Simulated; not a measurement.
# GaC3: a listed cell, distorted in several ways, part 2 of 2

A set of self-consistent runs on GaC3 under moves of single atoms, random distortions, further strains and shifts, swapped elements, distortions that keep the symmetry, to map its energy surface near the listed cell.

DFT PBE, scalar-relativistic, plane waves, PAW. Earlier steps stand in the parts before.

## (6) A random distortion, cell strained

What differs from the listed cell: strain xx, yy, zz, yz, xz, xy = +4.0, +1.8, +0.2, +1.0, +0.4, +1.5 %; atoms moved by 0.25 Å root mean square, at most 0.38 Å.

input.yaml

```yaml
crystal:
  lattice:
    - [3.4520378148, 0.0507135254, 0.0147361291]
    - [0.0507135254, 3.3799170748, 0.0326584483]
    - [0.0147361291, 0.0326584483, 3.3250548643]
  atoms:
    - { symbol: Ga, position: [0.0435710352, -0.0077012355, -0.003103393] }
    - { symbol: C, position: [-0.0539417912, 0.5050980009, 0.3975337969] }
    - { symbol: C, position: [0.5147486493, -0.025818422, 0.5505883189] }
    - { symbol: C, position: [0.4956221068, 0.5284216565, 0.0549782642] }
basis:
  ecutwfc: 420
kpoints:
  mp_grid: { grid: [10, 12, 12] }
hamiltonian:
  xc: pbe
scf:
  occupations: { method: gaussian, width: 0.1 }
output:
  forces: true
  stress: true
  eigenvalues: true
```

Started as:

```sh
dft run input.yaml --threads 1 --pin off --max-ram 1331MiB --backend cpu --events-out ev --progress --plain --runs-dir out
```

Standard output, cut to the lines that bear on the results:

```text
Warning: RAYON_NUM_THREADS=1 ignored (pool sized by the plan → 1); use --threads N
[...]
Pseudopotentials: kind: paw
Pseudopotential: Ga, paw, valence charge 13, recommended cutoff 420 eV (normal), Ga.paw
Pseudopotential: C, paw, valence charge 4, recommended cutoff 420 eV (normal), C.paw
Functional definition: PBE
[...]
Crystal: 4 atoms, lattice volume = 38.782 Å³
Basis set: ecut = 420 eV, 751 PW (Γ), exchange–correlation on 48×48×48 points (8 copies of the dense FFT grid, shifted against one another)
Bands: 17, of which v1, the nominal top of the filled ones, is band 13 counted from 1 (12 counted from 0)
Symmetry: 1 space group operations
Space group: P1 (ITA 1), of the structure as read, at distance tolerance 3.4e-5 Å
k-points: 724 of 1440 (time reversal used)
[...]
SCF iter   1: F=—  HF=-4523.861811 eV  |F-HF|=—  |Δ(HF+E_count)|=         —  Δρ=6.86e-3  dr2=1.46e-2  ethr=1.77e-3  ⟨swp⟩=4.1  Hψ=53010  notcnv=0
[...]
SCF converged after 7 iterations
Free energy (F): -4523.859812 eV
[...]
E sigma→0 (E₀):  -4523.855041 eV
Entropy (-TS):   -0.009543 eV (-2.386 meV/atom)
Fermi energy:    10.306126 eV
[...]
--- Forces (eV/Å), atoms counted from 1 ---
  atom   1  Ga     0.12825802     0.88427568    -0.83225607
  atom   2  C     -2.35863235    -0.00044599    -1.56877322
  atom   3  C      1.01227711    -1.20614764     1.00547613
  atom   4  C      1.21812188     0.32229202     1.39556256
[...]
--- Stress (GPa, compression-positive) ---
       -8.363554       2.559740      -9.790179
        2.559739       0.629270      -2.520734
       -9.790178      -2.520733     -10.546091
  P = ⅓ Tr σ = -6.0935 GPa (-60.935 kbar)
--- Band table (eV; the first three rows and the last of 724) ---
  k-point 0: bands = ["-5.9913", "-4.8238", "-4.7555", "-4.6372", "-4.6147", "-4.6088", "2.7184", "4.0398", "4.7753", "5.3139", "6.5882", "9.2014", "10.8483", "11.8885", "12.6484", "13.6112", "14.2210"]
[...]
```

Run time: 76 s. Hardware: 1 thread of an x86-64 CPU, shared host; peak memory 0.77 GiB.

## (7) A change within the space group

The change: strain xx, yy, zz, yz, xz, xy = -2.6, -2.6, -2.6, +0.0, +0.0, +0.0 %.

input.yaml

```yaml
crystal:
  lattice:
    - [3.2310954464, 0.0, 0.0]
    - [0.0, 3.2310954464, 0.0]
    - [0.0, 0.0, 3.2310954464]
  atoms:
    - { symbol: Ga, position: [0.0, 0.0, 0.0] }
    - { symbol: C, position: [0.0, 0.5, 0.5] }
    - { symbol: C, position: [0.5, 0.0, 0.5] }
    - { symbol: C, position: [0.5, 0.5, 0.0] }
basis:
  ecutwfc: 420
kpoints:
  mp_grid: { grid: [12, 12, 12] }
hamiltonian:
  xc: pbe
scf:
  occupations: { method: gaussian, width: 0.1 }
output:
  forces: true
  stress: true
  eigenvalues: true
  populations: true
  write_density: true
  write_potential: true
  elf: true
  volumetric_format: npy
```

Started as:

```sh
dft run input.yaml --threads 1 --pin off --max-ram 1331MiB --backend cpu --events-out ev --progress --plain --runs-dir out
```

Standard output, cut to the lines that bear on the results:

```text
Warning: RAYON_NUM_THREADS=1 ignored (pool sized by the plan → 1); use --threads N
[...]
Pseudopotentials: kind: paw
Pseudopotential: Ga, paw, valence charge 13, recommended cutoff 420 eV (normal), Ga.paw
Pseudopotential: C, paw, valence charge 4, recommended cutoff 420 eV (normal), C.paw
Functional definition: PBE
[...]
Crystal: 4 atoms, lattice volume = 33.733 Å³
Basis set: ecut = 420 eV, 691 PW (Γ), exchange–correlation on 48×48×48 points (8 copies of the dense FFT grid, shifted against one another)
Bands: 17, of which v1, the nominal top of the filled ones, is band 13 counted from 1 (12 counted from 0)
Symmetry: 48 space group operations
Space group: Pm-3m (ITA 221), of the structure as read, at distance tolerance 3.2e-5 Å
k-points: 84 of 1728
[...]
SCF iter   1: F=—  HF=-4522.762278 eV  |F-HF|=—  |Δ(HF+E_count)|=         —  Δρ=8.12e-3  dr2=1.08e-2  ethr=1.77e-3  ⟨swp⟩=4.1  Hψ=6084  notcnv=0
[...]
E sigma→0 (E₀):  -4522.756412 eV
Entropy (-TS):   -0.007075 eV (-1.769 meV/atom)
Fermi energy:    12.726985 eV
[...]
--- Forces (eV/Å), atoms counted from 1 ---
  atom   1  Ga    -0.00000000     0.00000000    -0.00000000
  atom   2  C      0.00000000     0.00000000    -0.00000000
  atom   3  C      0.00000000    -0.00000000    -0.00000000
  atom   4  C      0.00000000    -0.00000000     0.00000000
[...]
--- Stress (GPa, compression-positive) ---
       16.843065       0.000000      -0.000000
        0.000000      16.843065       0.000000
        0.000000       0.000000      16.843065
  P = ⅓ Tr σ = 16.8431 GPa (168.431 kbar)
--- Band table (eV; the first three rows and the last of 84) ---
  k-point 0: bands = ["-4.9323", "-2.7033", "-2.7033", "-2.4390", "-2.4390", "-2.4390", "6.5158", "6.5158", "6.6915", "6.6915", "6.6915", "12.8987", "13.8929", "13.8929", "13.8929", "16.7576", "16.7576"]
[...]
--- Löwdin populations: 4 sites ---
  site symbol       q [e]
     0     Ga     12.3166
     1      C      4.1938
     2      C      4.1938
     3      C      4.1938
  spilling = 0.004084 (of n_electrons = 25.000000)
```

Run time: 7.7 s. Hardware: 1 thread of an x86-64 CPU, shared host; peak memory 0.34 GiB.

Site by site:

```csv
atom,Löwdin electrons
Ga1,12.32
C2,4.19
C3,4.19
C4,4.19
```

Density in a lattice plane of the grid's cell (edges 3.23 and 3.23 Å, at 0.000 of the third edge), which holds Ga and C.

Values in e/Å³, 12 rows by 12 columns:
```
25.22 12.48  2.33  0.55  0.28  0.21  0.20  0.21  0.28  0.55  2.33 12.48
 3.92  2.33  0.85  0.42  0.32  0.30  0.31  0.30  0.32  0.42  0.85  2.33
 0.65  0.55  0.42  0.38  0.46  0.57  0.62  0.57  0.46  0.38  0.42  0.55
 0.28  0.28  0.32  0.46  0.75  1.09  1.23  1.09  0.75  0.46  0.32  0.28
 0.19  0.21  0.30  0.57  1.09  1.56  1.62  1.56  1.09  0.57  0.30  0.21
 0.16  0.20  0.31  0.62  1.23  1.62  1.52  1.62  1.23  0.62  0.31  0.20
 0.19  0.21  0.30  0.57  1.09  1.56  1.62  1.56  1.09  0.57  0.30  0.21
 0.28  0.28  0.32  0.46  0.75  1.09  1.23  1.09  0.75  0.46  0.32  0.28
 0.65  0.55  0.42  0.38  0.46  0.57  0.62  0.57  0.46  0.38  0.42  0.55
 3.92  2.33  0.85  0.42  0.32  0.30  0.31  0.30  0.32  0.42  0.85  2.33
25.22 12.48  2.33  0.55  0.28  0.21  0.20  0.21  0.28  0.55  2.33 12.48
52.84 25.22  3.92  0.65  0.28  0.19  0.16  0.19  0.28  0.65  3.92 25.22
```
Columns run along the first of these edges and rows up along the second, over one cell in 12 and 12 even steps from the bottom left corner. Atoms in the plane (fractional): Ga at (0.00, 0.00), C at (0.50, 0.50).

ELF in the same plane.

Ten even steps from '0' (0.03) to '9' (0.82):
```
000011211111111111211000
000011211111111111211000
000112222333333322221100
111222234556665543222211
222222356788888765322222
111223578999999987532211
111235799999999999753211
111236899986668999863211
011246899863236899864211
011246899752125799864211
011246899863236899864211
111236899986668999863211
111235799999999999753211
111223578999999987532211
222222356788888765322222
111222234556665543222211
000112222333333322221100
000011211111111111211000
000011211111111111211000
410001211110001111210001
```
Columns run along the first of these edges and rows up along the second, over one cell in 24 and 20 even steps from the bottom left corner. Atoms in the plane (fractional): Ga at (0.00, 0.00), C at (0.50, 0.50).

Both are smooth fields of the valence electrons: close to the nuclei they are not physical.

Outside the cores ELF peaks at 0.83 in the shell around C, 0.7 Å from C; 0.81 beside C, off the lines to its neighbours, 0.7 Å from C.

## (8) One atom moved

Against the listed cell: atom 2 (C) moved by 0.22 Å.

input.yaml

```yaml
crystal:
  lattice:
    - [3.318948, 0.0, 0.0]
    - [0.0, 3.318948, 0.0]
    - [0.0, 0.0, 3.318948]
  atoms:
    - { symbol: Ga, position: [0.0, 0.0, 0.0] }
    - { symbol: C, position: [-0.0030130029, 0.5593230144, 0.5326730036] }
    - { symbol: C, position: [0.5, 0.0, 0.5] }
    - { symbol: C, position: [0.5, 0.5, 0.0] }
basis:
  ecutwfc: 420
kpoints:
  mp_grid: { grid: [12, 12, 12] }
hamiltonian:
  xc: pbe
scf:
  occupations: { method: gaussian, width: 0.1 }
output:
  forces: true
  stress: true
  eigenvalues: true
```

Started as:

```sh
dft run input.yaml --threads 1 --pin off --max-ram 1331MiB --backend cpu --events-out ev --progress --plain --runs-dir out
```

Standard output, cut to the lines that bear on the results:

```text
Warning: RAYON_NUM_THREADS=1 ignored (pool sized by the plan → 1); use --threads N
[...]
Pseudopotentials: kind: paw
Pseudopotential: Ga, paw, valence charge 13, recommended cutoff 420 eV (normal), Ga.paw
Pseudopotential: C, paw, valence charge 4, recommended cutoff 420 eV (normal), C.paw
Functional definition: PBE
[...]
Crystal: 4 atoms, lattice volume = 36.560 Å³
Basis set: ecut = 420 eV, 739 PW (Γ), exchange–correlation on 48×48×48 points (8 copies of the dense FFT grid, shifted against one another)
Bands: 17, of which v1, the nominal top of the filled ones, is band 13 counted from 1 (12 counted from 0)
Symmetry: 1 space group operations
Space group: P1 (ITA 1), of the structure as read, at distance tolerance 3.3e-5 Å
k-points: 868 of 1728 (time reversal used)
[...]
SCF iter   1: F=—  HF=-4523.015766 eV  |F-HF|=—  |Δ(HF+E_count)|=         —  Δρ=7.86e-3  dr2=1.11e-2  ethr=1.77e-3  ⟨swp⟩=4.1  Hψ=63286  notcnv=0
[...]
SCF converged after 6 iterations
Free energy (F): -4523.013960 eV
[...]
E sigma→0 (E₀):  -4523.010032 eV
Entropy (-TS):   -0.007855 eV (-1.964 meV/atom)
Fermi energy:    11.318195 eV
[...]
--- Forces (eV/Å), atoms counted from 1 ---
  atom   1  Ga     0.04169603     0.73068666     0.49863454
  atom   2  C     -0.10834156     0.72680706     0.28970683
  atom   3  C      0.03424185    -0.58629237    -0.48616419
  atom   4  C      0.03240388    -0.87117236    -0.30215873
[...]
--- Stress (GPa, compression-positive) ---
        1.282898       0.337626       0.189422
        0.337626       1.968225       1.503231
        0.189422       1.503231       5.633412
  P = ⅓ Tr σ = 2.9615 GPa (29.615 kbar)
--- Band table (eV; the first three rows and the last of 868) ---
  k-point 0: bands = ["-5.4300", "-3.9293", "-3.9138", "-3.7265", "-3.7108", "-3.7058", "4.6047", "4.8698", "5.7700", "5.9926", "6.3343", "10.9213", "12.4498", "12.5084", "12.8706", "14.9849", "15.1489"]
[...]
```

Wall time 92 s (1 thread of an x86-64 CPU, shared host); peak memory 0.83 GiB.

## (9) A distortion of lower symmetry

Against the listed cell: strain xx, yy, zz, yz, xz, xy = -3.6, -3.6, -3.6, +6.0, -6.0, -6.0 %.

input.yaml

```yaml
crystal:
  lattice:
    - [3.198569756, -0.19913688, -0.19913688]
    - [-0.19913688, 3.198569756, 0.19913688]
    - [-0.19913688, 0.19913688, 3.198569756]
  atoms:
    - { symbol: Ga, position: [0.0, 0.0, 0.0] }
    - { symbol: C, position: [0.0, 0.5, 0.5] }
    - { symbol: C, position: [0.5, 0.0, 0.5] }
    - { symbol: C, position: [0.5, 0.5, 0.0] }
basis:
  ecutwfc: 420
kpoints:
  mp_grid: { grid: [12, 12, 12] }
hamiltonian:
  xc: pbe
scf:
  occupations: { method: gaussian, width: 0.1 }
output:
  forces: true
  stress: true
  eigenvalues: true
  write_density: true
  write_potential: true
  elf: true
  volumetric_format: npy
```

Started as:

```sh
dft run input.yaml --threads 1 --pin off --max-ram 1331MiB --backend cpu --events-out ev --progress --plain --runs-dir out
```

Standard output:

```text
Warning: RAYON_NUM_THREADS=1 ignored (pool sized by the plan → 1); use --threads N
Engine: dft, x86_64-unknown-linux-gnu
Pseudopotentials: kind: paw
Pseudopotential: Ga, paw, valence charge 13, recommended cutoff 420 eV (normal), Ga.paw
Pseudopotential: C, paw, valence charge 4, recommended cutoff 420 eV (normal), C.paw
Functional definition: PBE
  parameter kappa = 0.804
  parameter beta = 0.06672455060314922
  exchange = pbe_x(kappa = kappa, mu = beta*pi^2/3)
  correlation = pbe_c(beta = beta)
Crystal: 4 atoms, lattice volume = 32.359 Å³
Basis set: ecut = 420 eV, 637 PW (Γ), exchange–correlation on 48×48×48 points (8 copies of the dense FFT grid, shifted against one another)
Bands: 17, of which v1, the nominal top of the filled ones, is band 13 counted from 1 (12 counted from 0)
Symmetry: 12 space group operations
Space group: R-3m (ITA 166), of the structure as read, at distance tolerance 3.2e-5 Å
k-points: 189 of 1728
Non-local potential: Ga, projectors of the file, l = 0: 2, l = 1: 2, l = 2: 3, l = 3: 1
Non-local potential: C, projectors of the file, l = 0: 2, l = 1: 2, l = 2: 1
PAW form: soft (Blöchl's): semilocal exchange-correlation on the pseudo side does not see the compensation charge
PAW one-centre angular grid: Ga, 590 points (default); XC on 64 Gauss nodes
PAW one-centre angular grid: C, 110 points (default); XC on 64 Gauss nodes
Initial density: superposition of atomic densities (neutral atoms: chi_scale 0, normalization atom), corrected by the library's trained network
Initial wavefunctions: pseudopotential atomic-orbital guess
Functional: x = pbe(κ = 0.804, μ = 0.2195149727645171), c = pbe(β = 0.06672455060314922)
SCF iter   1: F=—  HF=-4522.634441 eV  |F-HF|=—  |Δ(HF+E_count)|=         —  Δρ=7.78e-3  dr2=9.94e-3  ethr=1.77e-3  ⟨swp⟩=4.1  Hψ=13844  notcnv=0
preconditioner: auto → none  [metal: Δε(μ)=0.039 eV  Ē_g=13.092 eV  σ=0.100 eV  W_gap=0.21  n_scr=6 (ndim 8)  ℏωp=32.6 eV  f_vac=0.000  D(μ)=1.18/eV (n_scr^D=6)  sad-step TF]
SCF iter   2: F=—  HF=-4522.633300 eV  |F-HF|=—  |Δ(HF+E_count)|=   1.14e-3  Δρ=4.37e-3  dr2=3.66e-3  ethr=3.97e-5  ⟨swp⟩=1.1  Hψ=4741  notcnv=0
SCF iter   3: F=—  HF=-4522.632319 eV  |F-HF|=—  |Δ(HF+E_count)|=   9.81e-4  Δρ=4.99e-4  dr2=5.18e-5  ethr=1.47e-5  ⟨swp⟩=2.0  Hψ=4640  notcnv=0
SCF iter   4: F=—  HF=-4522.632272 eV  |F-HF|=—  |Δ(HF+E_count)|=   4.69e-5  Δρ=2.40e-4  dr2=7.90e-6  ethr=2.07e-7  ⟨swp⟩=2.0  Hψ=5518  notcnv=0
SCF iter   5: F=—  HF=-4522.632250 eV  |F-HF|=—  |Δ(HF+E_count)|=   2.16e-5  Δρ=3.43e-5  dr2=2.19e-7  ethr=3.16e-8  ⟨swp⟩=2.0  Hψ=5249  notcnv=0
SCF iter   6: F=-4522.632250 eV  HF=-4522.632250 eV  |F-HF|=9.20e-10  |Δ(HF+E_count)|=   3.06e-8  Δρ=9.87e-6  dr2=1.68e-8  ethr=4.00e-10  ⟨swp⟩=8.1  Hψ=18263  notcnv=0
SCF 1 converged in 6 iterations: F = -4522.632250 eV  dr2 = 1.68e-8
SCF converged after 6 iterations
Free energy (F): -4522.632250 eV
Harris-Foulkes:  -4522.632250 eV  (|F-HF|=9.20e-10)
Internal energy: -4522.626076 eV  (E = F + TS)
E sigma→0 (E₀):  -4522.629163 eV
Entropy (-TS):   -0.006174 eV (-1.543 meV/atom)
Fermi energy:    13.421551 eV
--- Per-component energies (eV) ---
  E_band       = 75.740165
  E_kinetic    = 364.140220
  E_local      = -1830.621474  (includes V_loc(G=0)·N_el)
  E_nonlocal   = 516.458209
  E_hartree    = 846.996643
  E_xc         = -210.744083
  E_vxc        = -233.705561  (∫ρ·V_xc dr)
  E_paw        = -2287.432287  (= ΣΔE_a)
  E_vpaw       = -434.523215  (= ΣTr[D̂ρ^β])
  E_aug_tail   = -0.000038  (compensation charges beyond the density's cutoff)
  E_ewald      = -1921.423267
  E_smearing   = -0.006174  (= −TS)
  E_closure    = -0.000000  (closes the sum)
  Σ components = -4522.632250   (vs F -4522.632250, Δ=0.00e0)
--- Forces (eV/Å), atoms counted from 1 ---
  atom   1  Ga    -0.00000000     0.00000000    -0.00000000
  atom   2  C      0.00000000     0.00000000     0.00000000
  atom   3  C      0.00000000     0.00000000     0.00000000
  atom   4  C      0.00000000     0.00000000    -0.00000000
  max |Σ_I F_I| component: 7.36e-30 eV/Å
--- Stress (GPa, compression-positive) ---
       28.517924       0.592239       0.592239
        0.592239      28.517924      -0.592239
        0.592239      -0.592239      28.517924
  P = ⅓ Tr σ = 28.5179 GPa (285.179 kbar)
--- Band table (eV; the first three rows and the last of 189) ---
  k-point 0: bands = ["-4.8047", "-2.1738", "-2.1738", "-1.8967", "-1.8882", "-1.8882", "6.6838", "7.1580", "7.1580", "7.4631", "7.4631", "13.6057", "13.6057", "13.9317", "15.6763", "16.4344", "19.2411"]
  k-point 1: bands = ["-4.7146", "-2.1695", "-2.1694", "-1.9047", "-1.8970", "-1.8891", "5.6310", "6.9612", "7.0508", "7.6961", "8.6368", "13.4582", "13.5605", "14.2483", "15.5783", "16.2875", "18.9756"]
  k-point 2: bands = ["-4.4462", "-2.1592", "-2.1578", "-1.9272", "-1.9209", "-1.8889", "4.0840", "6.9576", "7.1787", "8.1587", "9.7576", "13.0711", "13.3816", "14.9514", "15.5886", "15.8140", "18.2616"]
  k-point 188: bands = ["-2.6088", "-2.2606", "-2.2606", "-1.7951", "-1.7951", "1.9499", "4.4572", "5.2295", "5.2295", "5.3203", "5.5207", "5.5207", "10.7022", "17.4146", "17.4146", "18.4814", "20.1825"]
```

Run time: 15 s. Hardware: 1 thread of an x86-64 CPU, shared host; peak memory 0.38 GiB.

The maps below are laid out on this run's own conventional cell (a, b, c = 4.242, 4.242, 6.230 Å).

Density in a lattice plane of the grid's cell (edges 4.24 and 4.24 Å, at 0.000 of the third edge), which holds Ga and C.

Ten even steps from '0' (0.35 e/Å³) to '9' (52.88 e/Å³):
```
620000000000000000000136
100000000000000000000012
000000000000000000000000
000000000000000000000000
000000000000000000000000
000000000000000000000000
000000000000000000000000
000000000000000000000000
000000000000000000000000
000000000000000000000000
000000000000000000000000
000000000000000000000000
000000000000000000000000
000000000000000000000000
000000000000000000000000
000000000000000000000000
000000000000000000000000
121000000000000000000000
663100000000000000000002
962000000000000000000026
```
Columns run along the first of these edges and rows up along the second, over one cell in 24 and 20 even steps from the bottom left corner. Atoms in the plane (fractional): Ga at (0.00, 0.00), C at (0.50, 0.50), C at (1.00, 0.50), C at (0.50, 1.00).

ELF in the same plane.

Values, 12 rows by 12 columns:
```
0.03 0.14 0.24 0.57 0.79 0.53 0.50 0.78 0.57 0.25 0.14 0.03
0.18 0.24 0.33 0.52 0.71 0.70 0.70 0.53 0.35 0.24 0.19 0.14
0.39 0.57 0.52 0.41 0.43 0.44 0.44 0.54 0.57 0.38 0.24 0.25
0.80 0.79 0.71 0.43 0.26 0.44 0.70 0.79 0.81 0.57 0.35 0.57
0.58 0.53 0.70 0.44 0.44 0.70 0.50 0.60 0.79 0.54 0.53 0.78
0.04 0.50 0.70 0.44 0.70 0.50 0.04 0.50 0.70 0.44 0.70 0.50
0.58 0.78 0.53 0.54 0.79 0.60 0.50 0.70 0.44 0.44 0.70 0.53
0.80 0.57 0.35 0.57 0.81 0.79 0.70 0.44 0.26 0.43 0.71 0.79
0.39 0.25 0.24 0.38 0.57 0.54 0.44 0.44 0.43 0.41 0.52 0.57
0.18 0.14 0.19 0.24 0.35 0.53 0.70 0.70 0.71 0.52 0.33 0.24
0.03 0.03 0.14 0.25 0.57 0.78 0.50 0.53 0.79 0.57 0.24 0.14
0.42 0.03 0.18 0.39 0.80 0.58 0.04 0.58 0.80 0.39 0.18 0.03
```
Columns run along the first of these edges and rows up along the second, over one cell in 12 and 12 even steps from the bottom left corner. Atoms in the plane (fractional): Ga at (0.00, 0.00), C at (0.50, 0.50), C at (1.00, 0.50), C at (0.50, 1.00).

Both are smooth fields of the valence electrons: close to the nuclei they are not physical.

The highest ELF values outside the cores: 0.83 on the C–Ga line, 0.7 Å from C; 0.83 in the shell around C, 0.7 Å from C.

## (10) Results

What follows sums up all 2 parts.

```
step                                                case  energy (meV/atom)  pressure (GPa)  largest force (eV/Å)  gap on the mesh (eV)
   3  substitution of an element, cell strained: Ga → Tl                n/a            12.5                  0.00                  0.00
   5                      a distortion of lower symmetry               +0.0            -1.4                  0.72                  0.00
   6                  a random distortion, cell strained             -218.6            -6.1                  2.83                  0.00
   7                     a change within the space group             +56.1*            16.8                  0.00                  0.00
   8                                      one atom moved              -7.3*             3.0                  0.92                  0.00
   9                      a distortion of lower symmetry             +87.9*            28.5                  0.00                  0.00
```

Energies are counted from step 5, with the smearing taken to zero; a star marks another k mesh, which can shift energies by itself, so starred rows don't rank against the others. Other atoms or functionals have another zero of energy (n/a). A gap of 0.00 means none on the mesh at this level.

**Reading.** Among the distorted cells of the listed formula and level the largest force, 2.83 eV/Å, acts on C2 in step 6. The pressure is 28.5 GPa in the smallest cell and -6.1 GPa in the largest; between them shape and moved atoms count too. The distorted cells of the listed formula and level show no gap on the mesh. Spin-orbit coupling is left out for Tl.
